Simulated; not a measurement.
**Tc¹²⁺ in [Ar] 3d10 4s2 4p1: an all-electron calculation**

Aim: the levels, the sizes of the orbitals and the parts of the energy of the technetium ion Tc12+.

Method: scalar-relativistic Kohn-Sham, PBE, spin-polarised, spherical densities, point nucleus; open shells are filled with parallel spins first. Code: a radial shooting solver on a logarithmic mesh, Libxc functionals.

### Step 1. The system

- element: technetium (Z = 43)
- charge: +12
- electrons: 31
- configuration: [Ar] 3d10 4s2 4p1

Outer shells as boxes (Hund's rule):

Tc¹²⁺
```
[Ar] core
3d [↑↓][↑↓][↑↓][↑↓][↑↓]
4s [↑↓]
4p [↑ ][  ][  ]
```

In the logs a row gives level, spin channel, occupation and eigenvalue; Etot, Ekin, Encl (electron-nucleus), Eh (Hartree) and Exc are energies, all in hartree; err is the last residual, it the number of iterations.

### Step 2. The calculation

Settings of this run:

```text
Z 43
configuration [Ar] 3d10 4s2 4p1 5s0 4d0
relativity scalar-relativistic
functional pbe,pbe
spin polarised
nucleus point
c 137.035999084
```

Standard output:

```text
1s      1   1.0000        -776.17047156
2s      1   1.0000        -118.49876124
2p      1   3.0000        -107.03608710
3s      1   1.0000         -27.82184536
3p      1   3.0000         -24.04853456
3d      1   5.0000         -17.96196393
4s      1   1.0000         -10.38262311
4p      1   1.0000          -9.17320308
5s      1   0.0000          -5.39811490
4d      1   0.0000          -7.30141754
1s      2   1.0000        -776.16079601
2s      2   1.0000        -118.49330217
2p      2   3.0000        -107.02703967
3s      2   1.0000         -27.80938940
3p      2   3.0000         -24.03441843
3d      2   5.0000         -17.94734178
4s      2   1.0000         -10.28989361
4p      2   0.0000          -9.08052869
5s      2   0.0000          -5.35211997
4d      2   0.0000          -7.21338404
Etot -4238.474639647293
Ekin 4378.384172771733
Encl -9930.616232883242
Eh 1434.1268040228101
Exc -120.36938355859502
err 4.1407769111108676e-10
it 15
```

### Step 3. Shells

Sizes of the orbitals, from the radial functions (bohr):

```csv
level,occupation,energy (eV),<r>,outermost maximum (interpolated),90 % within,nodes
1s up,1,-21121,0.03428,0.0223,0.0614,0
1s down,1,-21120,0.03428,0.0223,0.0614,0
2s up,1,-3224.5,0.1495,0.126,0.231,1
2s down,1,-3224.4,0.1495,0.126,0.231,1
2p up,3,-2912.6,0.1303,0.101,0.212,0
2p down,3,-2912.4,0.1303,0.101,0.212,0
3s up,1,-757.07,0.4128,0.371,0.609,2
3s down,1,-756.73,0.4127,0.371,0.608,2
3p up,3,-654.39,0.4128,0.364,0.622,1
3p down,3,-654.01,0.4126,0.364,0.622,1
3d up,5,-488.77,0.3926,0.309,0.623,0
3d down,5,-488.37,0.3922,0.309,0.623,0
4s up,1,-282.53,0.9445,0.894,1.34,3
4s down,1,-280.00,0.9443,0.892,1.34,3
4p up,1,-249.62,0.9927,0.936,1.42,2
4p down,0,-247.09,0.9934,0.935,1.43,2
4d up,0,-198.68,1.081,1.01,1.58,1
4d down,0,-196.29,1.084,1.01,1.58,1
5s up,0,-146.89,1.727,1.74,2.40,4
5s down,0,-145.64,1.731,1.74,2.41,4
```

Radial density 4πr²ρ:

```csv
r (bohr),4πr²ρ (e/bohr)
0.00117,1.201
0.00172,2.375
0.00250,4.534
0.00367,8.497
0.00535,15.02
0.00785,25.11
0.0115,38.02
0.0168,49.79
0.0246,54.49
0.0362,49.46
0.0527,46.41
0.0774,58.62
0.113,67.25
0.165,50.07
0.243,43.95
0.354,50.67
0.519,27.18
0.763,8.332
1.11,3.556
1.63,0.4378
```

Radial Coulomb (F) and exchange (G) integrals, eV:

```csv
integral,shells,value
F0,"4p, 4p",24.582
F2,"4p, 4p",13.062
F0,"4p, 4s",25.176
G1,"4p, 4s",17.249
F0,"4p, 3d",31.328
F2,"4p, 3d",8.279
G1,"4p, 3d",2.776
G3,"4p, 3d",2.724
F0,"4p, 3p",31.100
F2,"4p, 3p",8.586
```

X-ray form factor f at sin θ/λ (1/Å): 0.05: 30.88, 0.15: 29.93, 0.25: 28.24, 0.4: 24.94, 0.6: 20.43, 1: 13.31, 1.5: 8.11.

### Step 4. What came out

```
                        quantity                    value
                    total energy      -4238.47464 hartree
exchange-correlation share of it                   2.84 %
                            −T/E                   1.0330
          highest occupied level        4p up, -249.62 eV
    most extended occupied level  4p up, <r> = 0.993 bohr
 radius at density 0.001 e/bohr³                2.03 bohr
    maxima of the radial density                        3
         ionisation energy, NIST     262.1 (semi-emp.) eV
```

What this shows: 4 principal shells are occupied and 3 maxima appear in the radial density; where shells overlap, one shows as a shoulder or not at all. −T/E is 1.033: with relativity the kinetic term as defined here no longer equals −E. Minus the highest eigenvalue, 249.62 eV, is 95 % of the tabulated ionisation energy (262.1 eV). Open shells are spherical and high-spin; term and fine-structure splittings are not resolved.

The run behind this took 0.18 s of wall time on one thread (processor not recorded).
